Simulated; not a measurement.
# Ta: stress in a strained cell

Ta is deformed so: equal xy, yz and zx engineering shear strains of +1 %. What stress and forces result, by LAPW, PAW and all-electron datasets made for the crystal?

Method: DFT PBEsol, scalar-relativistic.

## 1. The starting structure

Symmetry: Im-3m, No. 229, cubic system. The conventional cell has a = 3.303 Å, b = 3.303 Å, c = 3.303 Å, α = 90.00°, β = 90.00°, γ = 90.00°. Around Ta (site symmetry m-3m) lie 8 Ta at 2.86 Å.

Coordinates:

```
CELL_PARAMETERS angstrom
-1.65128 1.65128 1.65128
1.65128 -1.65128 1.65128
1.65128 1.65128 -1.65128
ATOMIC_POSITIONS crystal
Ta 0.00000 0.00000 0.00000
```

## 2. After the deformation

Space group Im-3m before, R-3m after.

## 3. LAPW, all electrons

input.yaml

```yaml
crystal:
  lattice:
    - [-1.6347672, 1.65128, 1.65128]
    - [1.65128, -1.6347672, 1.65128]
    - [1.65128, 1.65128, -1.6347672]
  atoms:
    - { symbol: Ta, position: [0.0, 0.0, 0.0] }
kpoints:
  mp_grid: { grid: [15, 15, 15] }
  band_path:
    path:
      - [0.0, 0.0, 0.0]
      - [0.0, 0.0, 0.5]
      - [-0.5, 0.5, 0.5]
      - [-0.7474684983, 0.2525315017, 0.2525315017]
      - [0.2525315017, 0.2525315017, 0.2525315017]
      - [0.0, 0.0, 0.0]
      - [-0.5, 0.0, 0.5]
    npoints: 5
scf:
  occupations: { method: fermi_dirac, width: 0.05 }
hamiltonian:
  xc: pbesol
  pseudopotentials: { kind: all_electron, lapw: { basis_error: 0.00025 } }
output:
  forces: true
  stress: true
  eigenvalues: true
```

On the command line:

```console
> dft run input.yaml --threads 1 --pin off --max-ram 3072MiB --backend cpu --events-out ev --progress --plain --runs-dir out
```

What it wrote (excerpt; [...] marks lines left out):

```text
LAPW: plane waves up to 8.983 Å⁻¹, error target 2.5e-4 eV per atom; small_component_spin mean_spin; Ta in spheres of 1.425 Å, 43 of its electrons in bands, Dirac shells []
[...]
Pseudopotentials: kind: all_electron
Pseudopotential: Ta, LAPW, valence charge 43, Koelling and Harmon's equation, gaussian nucleus
Functional definition: PBEsol
[...]
Crystal: 1 atoms, lattice volume = 18.009 Å³
Basis set: ecut = 307.4236569465116 eV, 225 PW (Γ), exchange–correlation at level 2
Bands: 26, of which v1, the nominal top of the filled ones, is band 22 counted from 1 (21 counted from 0)
Symmetry: 12 space group operations
Space group: R-3m (ITA 166), of the structure as read, at distance tolerance 2.6e-5 Å
k-points: 344 of 3375
[...]
SCF iter   1: F=—  HF=-424443.532354 eV  |F-HF|=—  |Δ(HF+E_count)|=         —  Δρ=2.65e-2  dr2=8.32e-2  ethr=1.93e-4  ⟨swp⟩=2.9  Hψ=55352  notcnv=0
[...]
the basis was enlarged: its passes take 996.7 KiB over the memory plan, 1 of 1 planned eigensolver slots
[...]
SCF iter   8: F=-424443.376925 eV  HF=-424443.376925 eV  |F-HF|=6.46e-9  |Δ(HF+E_count)|=   1.43e-8  Δρ=7.88e-6  dr2=7.54e-9  ethr=8.42e-10  ⟨swp⟩=2.0  Hψ=26743  notcnv=0
[...]
NSCF: frozen V_eff on 31 k-points
SCF converged after 8 iterations
Free energy (F): -424443.376925 eV
[...]
E sigma→0 (E₀):  -424443.371665 eV
Entropy (-TS):   -0.010520 eV (-10.520 meV/atom)
Fermi energy:    24.640405 eV
[...]
--- Forces (eV/Å), atoms counted from 1 ---
  atom   1  Ta    -0.00000000    -0.00000000    -0.00000000
[...]
--- Stress (GPa, compression-positive) ---
       -4.076059      -0.712700      -0.712700
       -0.712700      -4.076059      -0.712700
       -0.712700      -0.712700      -4.076059
  P = ⅓ Tr σ = -4.0761 GPa (-40.761 kbar)
--- Band table (eV; the first three rows and the last of 344) ---
  k-point 0: bands = ["-369.3151", "-369.3136", "-369.3136", "-191.1000", "-191.1000", "-191.0839", "-191.0811", "-191.0811", "-42.4196", "-8.3881", "-8.3446", "-8.3446", "5.8088", "5.8088", "5.8097", "5.8588", "5.8613", "5.8613", "5.9132", "16.7309", "25.2724", "25.2724", "25.5198", [...]
[...]
```

Wall time 43 s (1 thread of Intel Xeon Platinum 8488C (Sapphire Rapids), shared host); peak memory 0.77 GiB.

In short: pressure -4.08 GPa; no gap.

## 4. Frozen-core PAW

input.yaml

```yaml
crystal:
  lattice:
    - [-1.6347672, 1.65128, 1.65128]
    - [1.65128, -1.6347672, 1.65128]
    - [1.65128, 1.65128, -1.6347672]
  atoms:
    - { symbol: Ta, position: [0.0, 0.0, 0.0] }
kpoints:
  mp_grid: { grid: [15, 15, 15] }
scf:
  occupations: { method: fermi_dirac, width: 0.05 }
hamiltonian:
  xc: pbesol
  pseudopotentials: { kind: paw }
output:
  forces: true
  stress: true
  eigenvalues: true
  efg: { contact_densities: true }
  write_density: true
  write_potential: true
  elf: true
  volumetric_format: npy
```

On the command line:

```console
> dft run input.yaml --threads 1 --pin off --max-ram 3072MiB --backend cpu --events-out ev --progress --plain --runs-dir out
```

What it wrote:

```text
Ta: output.efg is read without spin–orbit coupling, which moves field gradients at and beside such atoms by some per cent and up to a factor of two; PAW files take it under magnetization.noncollinear and magnetization.spin_orbit
Engine: dft
Pseudopotentials: kind: paw
Pseudopotential: Ta, paw, valence charge 13, recommended cutoff 420 eV (normal)
[... 1 set-up line as earlier in the session ...]
  exchange = pbesol_x
  correlation = pbesol_c
Crystal: 1 atoms, lattice volume = 18.009 Å³
Basis set: ecut = 420 eV, 369 PW (Γ), exchange–correlation on 40×40×40 points (8 copies of the dense FFT grid, shifted against one another)
Bands: 11, of which v1, the nominal top of the filled ones, is band 7 counted from 1 (6 counted from 0)
[... 2 set-up lines as earlier in the session ...]
k-points: 344 of 3375
Non-local potential: Ta, projectors of the file, l = 0: 3, l = 1: 2, l = 2: 2, l = 3: 1
PAW form: soft (Blöchl's): semilocal exchange-correlation on the pseudo side does not see the compensation charge
PAW frozen core: Ta, regenerated for the run's functional, and the local potential with it (the file was generated under x = pbe(κ = 0.804, μ = 0.2195149727645171), c = pbe(β = 0.06672455060314922))
PAW one-centre angular grid: Ta, 590 points (default); XC on 64 Gauss nodes
Initial density: superposition of atomic densities (neutral atoms: chi_scale 0, normalization atom), corrected by the library's trained network
Initial wavefunctions: pseudopotential atomic-orbital guess
Functional: x = pbesol(κ = 0.804, μ = 0.12345679012345678), c = pbesol(β = 0.046)
SCF iter   1: F=—  HF=-9806.498460 eV  |F-HF|=—  |Δ(HF+E_count)|=         —  Δρ=2.28e-3  dr2=2.71e-4  ethr=1.77e-3  ⟨swp⟩=5.9  Hψ=21848  notcnv=0
preconditioner: auto → none  [metal: Δε(μ)=0.008 eV  Ē_g=8.322 eV  σ=0.050 eV  W_gap=0.04  n_scr=0 (ndim 8)  ℏωp=19.6 eV  f_vac=0.000  D(μ)=1.26/eV (n_scr^D=12)]
SCF iter   2: F=—  HF=-9806.498226 eV  |F-HF|=—  |Δ(HF+E_count)|=   2.34e-4  Δρ=1.05e-3  dr2=5.12e-5  ethr=2.08e-6  ⟨swp⟩=2.1  Hψ=8256  notcnv=0
SCF iter   3: F=—  HF=-9806.498264 eV  |F-HF|=—  |Δ(HF+E_count)|=   3.81e-5  Δρ=1.58e-4  dr2=1.32e-6  ethr=3.94e-7  ⟨swp⟩=1.1  Hψ=3787  notcnv=0
iter 4 did not close the SCF: its close was put off for the readings that it lacked (scf_convergence_deferred on its scf_iter line)
SCF iter   4: F=-9806.498265 eV  HF=-9806.498265 eV  |F-HF|=3.12e-8  |Δ(HF+E_count)|=   2.73e-7  Δρ=3.05e-5  dr2=6.21e-8  ethr=1.02e-8  ⟨swp⟩=2.9  Hψ=6115  notcnv=0
iter 5 did not close the SCF: its close was put off for the readings that it lacked (scf_convergence_deferred on its scf_iter line)
SCF iter   5: F=-9806.498265 eV  HF=-9806.498265 eV  |F-HF|=4.16e-9  |Δ(HF+E_count)|=   2.07e-8  Δρ=1.34e-5  dr2=8.68e-9  ethr=4.78e-10  ⟨swp⟩=2.0  Hψ=4265  notcnv=0
SCF iter   6: F=-9806.498265 eV  HF=-9806.498265 eV  |F-HF|=4.55e-11  |Δ(HF+E_count)|=   3.52e-9  Δρ=8.20e-7  dr2=5.93e-11  ethr=6.68e-11  ⟨swp⟩=5.9  Hψ=18374  notcnv=0
SCF 1 converged in 6 iterations: F = -9806.498265 eV  dr2 = 5.93e-11
SCF converged after 6 iterations
Free energy (F): -9806.498265 eV
Harris-Foulkes:  -9806.498265 eV  (|F-HF|=4.55e-11)
Internal energy: -9806.487737 eV  (E = F + TS)
E sigma→0 (E₀):  -9806.493001 eV
Entropy (-TS):   -0.010528 eV (-10.528 meV/atom)
Fermi energy:    18.472778 eV
--- Per-component energies (eV) ---
  E_band       = -105.215437
  E_kinetic    = 365.990913
  E_local      = -550.140514  (includes V_loc(G=0)·N_el)
  E_nonlocal   = 17.573722
  E_hartree    = 190.120324
  E_xc         = -216.888427
  E_vxc        = -203.689363  (∫ρ·V_xc dr)
  E_paw        = -8272.552782  (= ΣΔE_a)
  E_vpaw       = -115.191144  (= ΣTr[D̂ρ^β])
  E_aug_tail   = 0.000138  (compensation charges beyond the density's cutoff)
  E_ewald      = -1340.804758
  E_core_change = 0.213646  (= ΣΔE_core)
  E_smearing   = -0.010528  (= −TS)
  E_closure    = 0.000000  (closes the sum)
  Σ components = -9806.498265   (vs F -9806.498265, Δ=0.00e0)
--- Forces (eV/Å), atoms counted from 1 ---
  atom   1  Ta    -0.00000000    -0.00000000    -0.00000000
  max |Σ_I F_I| component: 4.11e-33 eV/Å
--- Stress (GPa, compression-positive) ---
       -3.996251      -0.716678      -0.716678
       -0.716678      -3.996251      -0.716678
       -0.716678      -0.716678      -3.996251
  P = ⅓ Tr σ = -3.9963 GPa (-39.963 kbar)
--- PAW observables at the nuclei: V_zz in 10²¹ V/m², potentials from the cell's mean, atoms counted from 1 ---
  atom   1  Ta V_zz =    -1.410019   η = 0.0000   by run symmetry: allowed
            electrostatic potential = -14501.642544 V   contact ρ = 8144252.569225 e/Å³
--- Band table (eV; the first three rows and the last of 344) ---
  k-point 0: bands = ["-48.5672", "-14.5376", "-14.4939", "-14.4939", "10.5646", "19.1099", "19.1099", "19.3575", "22.4725", "22.4725", "33.0244"]
  k-point 1: bands = ["-48.5623", "-14.5833", "-14.5191", "-14.4943", "10.7604", "18.9859", "19.1086", "19.5025", "22.2833", "22.4768", "33.2706"]
  k-point 2: bands = ["-48.5486", "-14.7301", "-14.5701", "-14.4956", "11.3185", "18.6550", "18.9391", "20.0437", "21.9566", "22.5039", "33.7150"]
  k-point 343: bands = ["-48.3655", "-15.3474", "-15.3405", "-15.2966", "14.7143", "14.7384", "24.5536", "24.7602", "25.2370", "26.7445", "27.7729"]
```

Wall time 4.8 s (1 thread of Intel Xeon Platinum 8488C (Sapphire Rapids), shared host); peak memory 0.47 GiB.

This run gives: pressure -4.00 GPa; no gap; Vzz Ta -1.41 (η = 0.00) (10²¹ V/m²).

The fields are shown in the conventional cell of this run's space group, carried over from its grid by interpolation.

Density in a lattice plane of the grid's cell (edges 4.65 and 2.89 Å, at 0.000 of the third edge), which holds Ta.

Values in e/Å³, 8 rows by 12 columns:
```
4.55 3.97 1.28 0.33 0.25 0.24 0.23 0.24 0.25 0.33 1.28 3.97
2.36 1.52 0.47 0.27 0.25 0.26 0.27 0.26 0.25 0.27 0.47 1.52
0.47 0.38 0.27 0.24 0.25 0.28 0.30 0.28 0.25 0.24 0.27 0.38
0.29 0.27 0.24 0.23 0.25 0.29 0.31 0.29 0.25 0.23 0.24 0.27
0.47 0.38 0.27 0.24 0.25 0.28 0.30 0.28 0.25 0.24 0.27 0.38
2.36 1.52 0.47 0.27 0.25 0.26 0.27 0.26 0.25 0.27 0.47 1.52
4.55 3.97 1.28 0.33 0.25 0.24 0.23 0.24 0.25 0.33 1.28 3.97
3.10 4.52 1.89 0.37 0.25 0.23 0.22 0.23 0.25 0.37 1.89 4.52
```
Columns run along the first of these edges and rows up along the second, over one cell in 12 and 8 even steps from the bottom left corner. Atoms in the plane (fractional): Ta at (0.00, 0.00).

ELF in the same plane.

Ten even steps from ' ' (0.00) to '@' (0.73):
```
--++%%@@##--::==******++++++******==::--##@@%%++
%%@@@@%%++::--++****++======++****++--::++%%@@@@
@@@@##==::::==++**++==========++**++==::::==##@@
====--::::==++****++==========++****++==::::--==
--------++********++==========++********++------
======++**######**++==========++**######**++====
--------++********++==========++********++------
====--::::==++****++==========++****++==::::--==
@@@@##==::::==++**++==========++**++==::::==##@@
%%@@@@%%++::--++****++======++****++--::++%%@@@@
--++%%@@##--::==******++++++******==::--##@@%%++
  ..##@@%%==::==******++++++******==::==%%@@##..
```
Columns run along the first of these edges and rows up along the second, over one cell in 24 and 12 even steps from the bottom left corner. Atoms in the plane (fractional): Ta at (0.00, 0.00).

Both are smooth fields of the valence electrons: close to the nuclei they are not physical.

Maxima of ELF outside the ion cores: 0.55 between the atoms, 1.8 Å from Ta.

## 5. All-electron PAW on datasets made for the crystal

input.yaml: that of step 4 with these lines changed.

```diff
@@ -13,3 +13,3 @@
   xc: pbesol
-  pseudopotentials: { kind: paw }
+  pseudopotentials: { kind: all_electron, datasets: crystal }
 output:
@@ -19,5 +19 @@
   efg: { contact_densities: true }
-  write_density: true
-  write_potential: true
-  elf: true
-  volumetric_format: npy
```

On the command line:

```console
> dft run input.yaml --threads 1 --pin off --max-ram 3072MiB --backend cpu --events-out ev --progress --plain --runs-dir out
```

What it wrote (excerpt; [...] marks lines left out):

```text
[...]
Ta: output.efg is read without spin–orbit coupling, which moves field gradients at and beside such atoms by some per cent and up to a factor of two; PAW files take it under magnetization.noncollinear and magnetization.spin_orbit
[...]
[... 1 set-up line as earlier in the session ...]
Pseudopotential: Ta, paw, valence charge 27, recommended cutoff 240 eV (normal), Koelling and Harmon's equation, gaussian nucleus
[... 1 set-up line as earlier in the session ...]
[...]
Crystal: 1 atoms, lattice volume = 18.009 Å³
Basis set: ecut = 240 eV, 141 PW (Γ), exchange–correlation on 30×30×30 points (8 copies of the dense FFT grid, shifted against one another)
Bands: 11, of which v1, the nominal top of the filled ones, is band 7 counted from 1 (6 counted from 0)
[... 2 set-up lines as earlier in the session ...]
k-points: 344 of 3375
[...]
Fermi energy:    24.640425 eV
[...]
  The terms above E_closure are by the made datasets' own strengths, without shells solved beside the bands.
--- Forces (eV/Å), atoms counted from 1 ---
  atom   1  Ta    -0.00000000    -0.00000000     0.00000000
[...]
--- Stress (GPa, compression-positive) ---
       -4.074669      -0.712235      -0.712235
       -0.712235      -4.074669      -0.712235
       -0.712235      -0.712235      -4.074669
  P = ⅓ Tr σ = -4.0747 GPa (-40.747 kbar)
  It holds what live shells' own plane waves past their cutoff add
--- PAW observables at the nuclei: V_zz in 10²¹ V/m², potentials from the cell's mean, atoms counted from 1 ---
  atom   1  Ta V_zz =    -1.261998   η = 0.0000   by run symmetry: allowed
            electrostatic potential = -14498.811932 V   contact ρ = 8140274.417802 e/Å³
--- Band table (eV; the first three rows and the last of 344) ---
  k-point 0: bands = ["-42.4195", "-8.3880", "-8.3446", "-8.3446", "16.7309", "25.2725", "25.2725", "25.5199", "28.6346"]
[...]
```

Wall time 22 s (1 thread of Intel Xeon Platinum 8488C (Sapphire Rapids), shared host); peak memory 0.79 GiB.

Read from it: pressure -4.07 GPa; no gap; Vzz Ta -1.26 (η = 0.00) (10²¹ V/m²).

## 6. Side by side

Stress (GPa, compression positive):

| method | xx | yy | zz | yz | xz | xy |
| --- | --- | --- | --- | --- | --- | --- |
| LAPW | -4.08 | -4.08 | -4.08 | -0.71 | -0.71 | -0.71 |
| PAW | -4.00 | -4.00 | -4.00 | -0.72 | -0.72 | -0.72 |
| crystal datasets | -4.07 | -4.07 | -4.07 | -0.71 | -0.71 | -0.71 |

| method | pressure (GPa) | Vzz Ta (10²¹ V/m²) | SCF cycles, all passes |
| --- | --- | --- | --- |
| LAPW | -4.08 | – | 8 |
| PAW | -4.00 | -1.41 | 6 |
| crystal datasets | -4.07 | -1.26 | 7 |

## 7. Results

| quantity | value |
| --- | --- |
| pressure | LAPW -4.08, PAW -4.00, crystal datasets -4.07 GPa |
| largest shear or deviatoric stress (LAPW) | 0.71 GPa |

**Reading.** The largest part of the stress beyond the pressure is 0.71 GPa in size. No run of the undeformed cell stands beside it, so the pressure holds what the given cell had before the change. PAW: stress within 0.08 GPa of LAPW. Crystal datasets: stress within 0.01 GPa of LAPW. Spin-orbit coupling is left out, though the cell holds Ta; in elements this heavy it can shift bands and gaps by tenths of an eV.
